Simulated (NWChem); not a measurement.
# IBr (iodine monobromide) at PBE/def2-TZVP (core potential)

We compute energy and gradient of IBr (iodine monobromide). 

Program for the calculation: NWChem 7.3.0.

4 further runs of the same task are left out: 4 that didn't finish. Runs told in other sessions of the task aren't counted.

**1. The structure to begin with**

IBr: 2 atoms, total charge 0, spin state singlet. SMILES: `BrI`. The coordinates come from a PBE0-D4/def2-TZVP relaxation.

Bond lengths: Br1–I2 2.464 Å.

**2. Energy and gradient at PBE/def2-TZVP (core potential)**

m1.nw

```
start m1
title "BrI PBE"
memory 2200 mb

geometry units angstrom noautosym nocenter noautoz
   Br     0.000000     0.000000    -0.002890
   I      0.000000     0.000000     2.460860
end

basis spherical bse
   Br library def2-TZVP
   I library def2-TZVP
end

ecp bse
   I library def2-TZVP
end

dft
   xc xpbe96 cpbe96
   grid fine
   convergence energy 1e-08
   maxiter 100
   mulliken
   noprint "final vectors analysis"
end

task dft gradient
```

Launch:

```console
$ nwchem m1.nw > m1.out
```

What values should one expect? Wanted: total energy; dipole moment; largest force on an atom.

Answer, from the run:

Level: PBE/def2-TZVP (core potential).

| quantity | value |
| --- | --- |
| total energy | -2871.47387 Eh |
| dipole moment | 0.66 D |
| largest force on an atom | 0.399 eV/Å |

**Reading.** The largest force is 0.40 eV/Å: the shape isn't a stationary point for this species at this level. Experiment gives 0.74 D for the dipole moment (NIST CCCBDB), so the computed value is 0.08 D (11 %) too low.

**Sources of the measured values.**

From NIST CCCBDB, for the gas: dipole moment 0.74 D.

Time and hardware: the NWChem run behind this (2 atoms in its input) needed 65 s of wall time on one thread of Intel Xeon Platinum 8259CL (Skylake/Cascade Lake). The host was shared with other jobs.
